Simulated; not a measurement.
# AlGaPH (singlet): one geometry, many settings

Aim: run AlGaPH (singlet) at one geometry under a spread of methods and options, and see what each costs and gives.

Method: the settings change from run to run; program: unnamed code, Gaussian basis.

23 further runs of the same task are left out: 15 that didn't finish, 8 set aside as unsound or not needed.

### Step 1. What is computed

The geometry is a PBE0/def2-TZVP stationary point (not a proven minimum). No spin-orbit coupling is included. The filled d shell of Ga may be among the frozen orbitals whatever the setting's name suggests; the logs give the count.

4 atoms, charge 0, spin multiplicity 1.

Atoms are counted from 1 here; the program's logs count them from 0.

Bond lengths: Ga1–P3 2.369 Å, Al2–P3 2.109 Å, Al2–H4 1.579 Å. Angles: P3–Al2–H4 176.8°, Ga1–P3–Al2 94.6°.

### Step 2. BCCD on RHF/cc-pVDZ

Contents of in.yaml:

```yaml
crystal:
  periodic: [false, false, false]
  atoms:
    - {symbol: Ga, position_ang: [0.000000, 0.230226, 1.196497]}
    - {symbol: Al, position_ang: [0.000000, 0.578079, -2.081776]}
    - {symbol: P, position_ang: [0.000000, -1.079166, -0.778166]}
    - {symbol: H, position_ang: [0.000000, 1.762314, -3.126240]}
basis:
  gaussian: {orbitals: cc-pVDZ}
magnetization: {spin_polarized: false}
correlation: {method: bccd, electrons: valence, diis_vectors: 4}
```

Started as:

```
dft run in.yaml --threads 1 --pin off --events-out ev --progress --plain --max-ram 2393MiB
```

What it wrote:

```text
Functional definition: HF
  name "HF"
  cite "Fock, Z. Phys. 61, 126 (1930) doi:10.1007/BF01340294"
  parent pbe
  exchange = exact_x
  correlation = 0
740 factors; integrals over basis functions are off by at most 8.6e-4 eV
mean field evaluation 1: about -68202.1551 eV, gradient 1.9e1 eV
mean field evaluation 2: about -68202.1612 eV, gradient 1.9e1 eV
mean field evaluation 4: about -68203.9210 eV, gradient 1.9e0 eV
mean field evaluation 8: about -68203.9561 eV, gradient 1.9e-3 eV
mean field evaluation 16: about -68203.9479 eV, gradient 2.1e-1 eV
mean field -68203.95605790 eV, -2506.4491548261 hartree, gradient 2.0e-6 eV, S^2 0.000000; 0 other end points of the search recorded, 0 dependent functions left out
19 core orbitals not correlated: weight in the atoms' cores, before any rotation towards them, 1.000 or more for the frozen orbitals, at most 0.000 for the correlated occupied ones
reference -68203.95605790 eV, -2506.4491548261 hartree; 11, 11 occupied and 38, 38 virtual orbitals, 740 factors
second order -6.54438258 eV of doubles, -0.00000000 eV of singles
cycle   1  -6.98152476 eV  change   -4.4e-1 eV  update   1.1e-1
cycle   2  -7.25960769 eV  change   -2.8e-1 eV  update   3.8e-2
cycle   3  -7.34889519 eV  change   -8.9e-2 eV  update   2.5e-2
cycle   4  -7.34186494 eV  change    7.0e-3 eV  update   7.5e-3
cycle   5  -7.33731868 eV  change    4.5e-3 eV  update   3.8e-3
cycle   6  -7.33581956 eV  change    1.5e-3 eV  update   1.7e-3
cycle   7  -7.33570641 eV  change    1.1e-4 eV  update   9.1e-4
cycle   8  -7.33600241 eV  change   -3.0e-4 eV  update   3.9e-4
cycle   9  -7.33613405 eV  change   -1.3e-4 eV  update   1.6e-4
cycle  10  -7.33626570 eV  change   -1.3e-4 eV  update   8.2e-5
cycle  11  -7.33626271 eV  change    3.0e-6 eV  update   3.2e-5
cycle  12  -7.33625541 eV  change    7.3e-6 eV  update   1.5e-5
Total energy: -68211.29231332 eV, -2506.7187572398 hartree
```

Run time: 2.2 s. Hardware: 1 thread of Arm Neoverse V1, shared host.

From the report: correlation -7.3363 eV; largest double amplitude 0.06.

### Step 3. HF/6-31G

in.yaml, as its differences from that of step 2:

```diff
@@ -8,4 +8,6 @@
 basis:
-  gaussian: {orbitals: cc-pVDZ}
+  gaussian: {orbitals: 6-31G}
 magnetization: {spin_polarized: false}
-correlation: {method: bccd, electrons: valence, diis_vectors: 4}
+hamiltonian: {xc: hf}
+accuracy: high
+output: {forces: true, orbitals: {seedname: orbitals}}
```

Launched as before.

What it wrote, shortened:

```text
Functional definition: HF
  name "HF"
  cite "Fock, Z. Phys. 61, 126 (1930) doi:10.1007/BF01340294"
  parent pbe
[...]
1069 factors; integrals over basis functions are off by at most 1.2e-8 eV
[...]
mean field -68193.71242402 eV, -2506.0727082242 hartree, gradient 1.1e-8 eV, S^2 0.000000; 0 other end points of the search recorded, 0 dependent functions left out
[...]
reference -68193.71242402 eV, -2506.0727082242 hartree; 30, 30 occupied and 27, 27 virtual orbitals, 1069 factors
Total energy: -68193.71242402 eV, -2506.0727082242 hartree
Atom 0 at     0.000000     0.230226     1.196497 Å, force     0.000000     0.244959     0.938821 eV/Å
Atom 1 at     0.000000     0.578079    -2.081776 Å, force     0.000000     0.801807    -1.023426 eV/Å
Atom 2 at     0.000000    -1.079166    -0.778166 Å, force    -0.000000    -1.045072     0.116550 eV/Å
Atom 3 at     0.000000     1.762314    -3.126240 Å, force    -0.000000    -0.001694    -0.031945 eV/Å
Dipole moment:     0.000000     0.671972    -0.309913 e Å
```

Run time: 3.1 s. Hardware: 1 thread of Arm Neoverse V1, shared host.

### Step 4. BCCD/cc-pVDZ

in.yaml, as its differences from that of step 3:

```diff
@@ -8,6 +8,5 @@
 basis:
-  gaussian: {orbitals: 6-31G}
-magnetization: {spin_polarized: false}
-hamiltonian: {xc: hf}
-accuracy: high
-output: {forces: true, orbitals: {seedname: orbitals}}
+  gaussian: {orbitals: cc-pVDZ}
+magnetization: {spin_polarized: true, initial_magnetization: 0}
+hamiltonian: {xc: {name: B3LYP}}
+correlation: {method: bccd, electrons: outside_noble_gas}
```

Launched as before.

What it wrote, shortened:

```text
Functional definition: B3LYP
  name "B3LYP"
  cite "Stephens, Devlin, Chabalowski & Frisch, J. Phys. Chem. 98, 11623 (1994) doi:10.1021/j100096a001"
  cite "Becke, Phys. Rev. A 38, 3098 (1988) doi:10.1103/PhysRevA.38.3098"
  cite "Lee, Yang & Parr, Phys. Rev. B 37, 785 (1988) doi:10.1103/PhysRevB.37.785"
  cite "Vosko, Wilk & Nusair, Can. J. Phys. 58, 1200 (1980) doi:10.1139/p80-159"
[...]
740 factors; integrals over basis functions are off by at most 8.6e-4 eV
[...]
mean field -68281.25313644 eV, -2509.2897700684 hartree, gradient 5.5e-6 eV, S^2 0.000000; 4 other end points of the search recorded, 0 dependent functions left out
24 core orbitals not correlated: weight in the atoms' cores, before any rotation towards them, 0.998 or more for the frozen orbitals, at most 0.001 for the correlated occupied ones
reference -68203.27789221 eV, -2506.4242326966 hartree; 6, 6 occupied and 38, 38 virtual orbitals, 740 factors
second order -6.46588639 eV of doubles, -0.26914881 eV of singles
cycle   1  -6.86582345 eV  change   -1.4e-1 eV  update   1.1e-1
[...]
cycle  11  -7.22158940 eV  change   -3.7e-6 eV  update   1.3e-5
Total energy: -68210.49948162 eV, -2506.6896212123 hartree
```

Run time: 10 s. Hardware: 1 thread of Arm Neoverse V1, shared host.

From the report: ⟨S²⟩ of the determinant 0.000 (pure singlet: 0.00); correlation -7.2216 eV; largest double amplitude 0.06.

### Step 5. CASSCF(2,3)/STO-3G

in.yaml, as its differences from that of step 4:

```diff
@@ -8,5 +8,4 @@
 basis:
-  gaussian: {orbitals: cc-pVDZ}
-magnetization: {spin_polarized: true, initial_magnetization: 0}
-hamiltonian: {xc: {name: B3LYP}}
-correlation: {method: bccd, electrons: outside_noble_gas}
+  gaussian: {orbitals: STO-3G}
+correlation: {active_space: {window: {electrons: 2, orbitals: 3}}}
+output: {forces: true}
```

Same command.

What it wrote, shortened:

```text
Functional definition: HF
  name "HF"
  cite "Fock, Z. Phys. 61, 126 (1930) doi:10.1007/BF01340294"
  parent pbe
[...]
375 factors; integrals over basis functions are off by at most 1.1e-4 eV
[...]
mean field -67410.14326478 eV, -2477.2770727445 hartree, gradient 5.9e-6 eV, S^2 0.000000; 14 other end points of the search recorded, 0 dependent functions left out
reference -67410.14326478 eV, -2477.2770727445 hartree; 30, 30 occupied and 7, 7 virtual orbitals, 375 factors
state -67414.73622175 eV, -2477.4458608000 hartree
[...]
Total energy: -67414.73622175 eV, -2477.4458608000 hartree
Atom 0 at     0.000000     0.230226     1.196497 Å, force     0.000000    -0.898033    -2.524372 eV/Å
Atom 1 at     0.000000     0.578079    -2.081776 Å, force    -0.000000     1.258242    -0.175704 eV/Å
Atom 2 at     0.000000    -1.079166    -0.778166 Å, force    -0.000000     1.251326     1.303969 eV/Å
Atom 3 at     0.000000     1.762314    -3.126240 Å, force     0.000000    -1.611536     1.396106 eV/Å
Dipole moment:     0.000000     0.225395    -1.393284 e Å
```

Wall time 20 s (1 thread of Arm Neoverse V1, shared host).

From the report: 9 determinants; active occupations 1.00, 1.00, 0.00.

### Step 6. BCCD(T) on RHF/cc-pVDZ

in.yaml, as its differences from that of step 5:

```diff
@@ -8,4 +8,5 @@
 basis:
-  gaussian: {orbitals: STO-3G}
-correlation: {active_space: {window: {electrons: 2, orbitals: 3}}}
+  gaussian: {orbitals: cc-pVDZ}
+magnetization: {spin_polarized: false}
+correlation: {method: bccd_t, electrons: valence}
 output: {forces: true}
```

Same command.

What it wrote, shortened:

```text
Functional definition: HF
  name "HF"
  cite "Fock, Z. Phys. 61, 126 (1930) doi:10.1007/BF01340294"
  parent pbe
[...]
740 factors; integrals over basis functions are off by at most 8.6e-4 eV
[...]
mean field -68203.95605790 eV, -2506.4491548261 hartree, gradient 2.0e-6 eV, S^2 0.000000; 0 other end points of the search recorded, 0 dependent functions left out
19 core orbitals not correlated: weight in the atoms' cores, before any rotation towards them, 1.000 or more for the frozen orbitals, at most 0.000 for the correlated occupied ones
reference -68203.95605790 eV, -2506.4491548261 hartree; 11, 11 occupied and 38, 38 virtual orbitals, 740 factors
second order -6.54438258 eV of doubles, -0.00000000 eV of singles
cycle   1  -6.98152477 eV  change   -4.4e-1 eV  update   1.1e-1
[...]
cycle  14  -7.33625107 eV  change   -2.5e-6 eV  update   1.5e-6
perturbative correction -0.43093722 eV, -0.0158366509 hartree
[...]
Total energy: -68211.72324619 eV, -2506.7345937310 hartree
Atom 0 at     0.000000     0.230226     1.196497 Å, force     0.000000     0.185679     0.235619 eV/Å
Atom 1 at     0.000000     0.578079    -2.081776 Å, force    -0.000000     0.611478    -0.405498 eV/Å
Atom 2 at     0.000000    -1.079166    -0.778166 Å, force     0.000000    -0.831426     0.221770 eV/Å
Atom 3 at     0.000000     1.762314    -3.126240 Å, force     0.000000     0.034269    -0.051891 eV/Å
Dipole moment:    -0.000000     0.357091    -0.256365 e Å
```

Wall time 8.5 s (1 thread of Arm Neoverse V1, shared host).

From the report: correlation -7.7672 eV; largest double amplitude 0.06.

### Step 7. CASSCF(4,3)/STO-3G

in.yaml, as its differences from that of step 6:

```diff
@@ -8,5 +8,4 @@
 basis:
-  gaussian: {orbitals: cc-pVDZ}
-magnetization: {spin_polarized: false}
-correlation: {method: bccd_t, electrons: valence}
-output: {forces: true}
+  gaussian: {orbitals: STO-3G}
+correlation: {active_space: {window: {electrons: 4, orbitals: 3}}}
+accuracy: high
```

The command is unchanged.

What it wrote, shortened:

```text
Functional definition: HF
  name "HF"
  cite "Fock, Z. Phys. 61, 126 (1930) doi:10.1007/BF01340294"
  parent pbe
[...]
584 factors; integrals over basis functions are off by at most 1.2e-8 eV
[...]
mean field -67410.14339923 eV, -2477.2770776855 hartree, gradient 8.0e-8 eV, S^2 0.000000; 12 other end points of the search recorded, 0 dependent functions left out
reference -67410.14339923 eV, -2477.2770776855 hartree; 30, 30 occupied and 7, 7 virtual orbitals, 584 factors
state -67414.74175885 eV, -2477.4460642846 hartree
the orbitals are reached from a further start. From the first start the search ends at -67414.74169578 eV, -2477.4460619669 hartree
Total energy: -67414.74175885 eV, -2477.4460642846 hartree
```

Run time: 19 s. Hardware: 1 thread of Arm Neoverse V1, shared host.

From the report: 9 determinants; active occupations 2.00, 1.00, 1.00.

### Step 8. MP2 on RHF/cc-pVDZ

in.yaml, as its differences from that of step 7:

```diff
@@ -8,4 +8,6 @@
 basis:
-  gaussian: {orbitals: STO-3G}
-correlation: {active_space: {window: {electrons: 4, orbitals: 3}}}
+  gaussian: {orbitals: cc-pVDZ}
+magnetization: {spin_polarized: false}
+correlation: {method: mp2, electrons: all}
 accuracy: high
+output: {forces: true}
```

The command is unchanged.

What it wrote, shortened:

```text
Functional definition: HF
  name "HF"
  cite "Fock, Z. Phys. 61, 126 (1930) doi:10.1007/BF01340294"
  parent pbe
[...]
1420 factors; integrals over basis functions are off by at most 4.4e-9 eV
[...]
mean field -68203.95617423 eV, -2506.4491591009 hartree, gradient 9.0e-8 eV, S^2 0.000000; 0 other end points of the search recorded, 0 dependent functions left out
reference -68203.95617423 eV, -2506.4491591009 hartree; 30, 30 occupied and 38, 38 virtual orbitals, 1420 factors
second order -7.10374963 eV of doubles, -0.00000000 eV of singles
[...]
Total energy: -68211.05992386 eV, -2506.7102170847 hartree
Atom 0 at     0.000000     0.230226     1.196497 Å, force    -0.000000     0.110010     0.089127 eV/Å
Atom 1 at     0.000000     0.578079    -2.081776 Å, force    -0.000000     0.533853    -0.302093 eV/Å
Atom 2 at     0.000000    -1.079166    -0.778166 Å, force     0.000000    -0.619857     0.226478 eV/Å
Atom 3 at     0.000000     1.762314    -3.126240 Å, force     0.000000    -0.024006    -0.013512 eV/Å
Dipole moment:     0.000000     0.373924    -0.288945 e Å
```

It took 8 s on 1 thread of Arm Neoverse V1, shared host.

### Step 9. CCSD(T)/cc-pVDZ

in.yaml, as its differences from that of step 8:

```diff
@@ -10,4 +10,3 @@
 magnetization: {spin_polarized: false}
-correlation: {method: mp2, electrons: all}
-accuracy: high
-output: {forces: true}
+hamiltonian: {xc: {name: r2SCAN}}
+correlation: {method: ccsd_t, electrons: outside_noble_gas}
```

Same command.

What it wrote, shortened:

```text
Functional definition: r2SCAN
  name "r2SCAN"
  cite "Furness, Kaplan, Ning, Perdew & Sun, J. Phys. Chem. Lett. 11, 8208 (2020) doi:10.1021/acs.jpclett.0c02405"
  cite "Furness, Kaplan, Ning, Perdew & Sun, J. Phys. Chem. Lett. 11, 9248 (2020) doi:10.1021/acs.jpclett.0c03077"
  parent r2scan
[...]
740 factors; integrals over basis functions are off by at most 8.6e-4 eV
[...]
mean field -68276.92435741 eV, -2509.1306903732 hartree, gradient 1.4e-6 eV, S^2 0.000000; 0 other end points of the search recorded, 0 dependent functions left out
24 core orbitals not correlated: weight in the atoms' cores, before any rotation towards them, 0.998 or more for the frozen orbitals, at most 0.001 for the correlated occupied ones
reference -68203.25621417 eV, -2506.4234360434 hartree; 6, 6 occupied and 38, 38 virtual orbitals, 740 factors
second order -6.45772859 eV of doubles, -0.26192044 eV of singles
cycle   1  -6.83506274 eV  change   -1.2e-1 eV  update   1.1e-1
[...]
cycle  11  -7.20396435 eV  change   -6.8e-6 eV  update   1.4e-5
perturbative correction -0.39770838 eV, -0.0146155133 hartree
Total energy: -68210.85788690 eV, -2506.7027923635 hartree
```

Wall time 7.5 s (1 thread of Arm Neoverse V1, shared host).

From the report: correlation -7.6017 eV; T1 0.020; largest double amplitude 0.06. The orbitals are Kohn-Sham ones, so correlation energy and T1 don't compare with those on Hartree-Fock orbitals.

### Step 10. CCSDT(Q) on RHF/STO-3G

in.yaml, as its differences from that of step 9:

```diff
@@ -8,5 +8,5 @@
 basis:
-  gaussian: {orbitals: cc-pVDZ}
+  gaussian: {orbitals: STO-3G}
 magnetization: {spin_polarized: false}
-hamiltonian: {xc: {name: r2SCAN}}
-correlation: {method: ccsd_t, electrons: outside_noble_gas}
+correlation: {method: ccsdt_q, electrons: valence}
+scf: {lower_state_search: light}
```

The command is unchanged.

What it wrote, shortened:

```text
Functional definition: HF
  name "HF"
  cite "Fock, Z. Phys. 61, 126 (1930) doi:10.1007/BF01340294"
  parent pbe
[...]
563 factors; integrals over basis functions are off by at most 3.6e-8 eV
[...]
mean field -67410.14339918 eV, -2477.2770776837 hartree, gradient 7.0e-6 eV, S^2 0.000000; 20 other end points of the search recorded, 0 dependent functions left out; unrestricted orbitals would lower it
[...]
determinant -67410.14339918 eV, -2477.2770776837 hartree, with singles and doubles -67417.41509180 eV, -2477.5443074583 hartree
determinant -67410.12240484 eV, -2477.2763061556 hartree, with singles and doubles -67417.28511035 eV, -2477.5395307282 hartree
determinant -67410.08574335 eV, -2477.2749588709 hartree, with singles and doubles -67417.36296234 eV, -2477.5423917360 hartree
determinant -67409.91497787 eV, -2477.2686833551 hartree, with singles and doubles -67415.47882526 eV, -2477.4731509755 hartree
[...]
determinant -67410.12240484 eV, -2477.2763061556 hartree, with no singles and doubles
determinant -67410.08574335 eV, -2477.2749588709 hartree, with singles and doubles -67417.88624322 eV, -2477.5616219537 hartree
unrestricted determinant -67415.04839592 eV, -2477.4573329891 hartree, S^2 1.6070
19 core orbitals not correlated: weight in the atoms' cores, before any rotation towards them, 0.999 or more for the frozen orbitals, at most 0.000 for the correlated occupied ones
reference -67410.08574335 eV, -2477.2749588709 hartree; 11, 11 occupied and 7, 7 virtual orbitals, 563 factors
second order -3.84286609 eV of doubles, -0.00000000 eV of singles
cycle   1  -4.35832620 eV  change   -5.2e-1 eV  update   2.4e-1
[...]
cycle 224  -8.20224143 eV  change    4.9e-8 eV  update   1.5e-6
perturbative correction -0.23366896 eV, -0.0085871758 hartree
WARN: the results are in doubt because among natural orbitals full CI differs from the method by +0.259 eV
Total energy: -67418.52165374 eV, -2477.5849728597 hartree
In doubt: among natural orbitals full CI differs from the method by +0.259 eV
```

Wall time 37 s (1 thread of Arm Neoverse V1, shared host).

From the report: correlation -8.4359 eV; T1 0.158; largest double amplitude 1.30. The program marks this result as in doubt; its last lines say why.

### Step 11. The runs in one table

Where basis and cores are those of an earlier RCCSDT(Q)/cc-pVDZ run (-68211.2538 eV), and the state is the same kind, the miss against it is given. † marks a result that the program doubts.

```
                               level         correlated  functions  energy (eV)  from RCCSDT(Q) (meV)   time
                 BCCD on RHF/cc-pVDZ            valence         68  -68211.2923                        2.2 s
                            HF/6-31G                            57  -68193.7124                        3.1 s
    BCCD/cc-pVDZ (on B3LYP orbitals)  outside noble gas         68  -68210.4995                 754.3   10 s
                  CASSCF(2,3)/STO-3G                            37  -67414.7362                         20 s
              BCCD(T) on RHF/cc-pVDZ            valence         68  -68211.7232                        8.5 s
                  CASSCF(4,3)/STO-3G                            37  -67414.7418                         19 s
                  MP2 on RHF/cc-pVDZ                all         68  -68211.0599                          8 s
CCSD(T)/cc-pVDZ (on r2SCAN orbitals)  outside noble gas         68  -68210.8579                 395.9  7.5 s
            CCSDT(Q) on RHF/STO-3G †            valence         37  -67418.5217                         37 s
```

### Step 12. Results

| quantity | value |
| --- | --- |
| runs | 9 |
| quickest | BCCD on RHF/cc-pVDZ, 2.2 s |
| slowest | CCSDT(Q) on RHF/STO-3G †, 37 s |

**Reading.** Total energies in different bases, with other cores or another treatment of relativity can't be set against each other. CCSDT(Q) on RHF/STO-3G † took 17 times as long as BCCD on RHF/cc-pVDZ; the jobs differ in more than the method. Among the correlated runs with a miss given, it spans +396 to +754 meV. Cores frozen from Kohn-Sham orbitals shift the total energy.
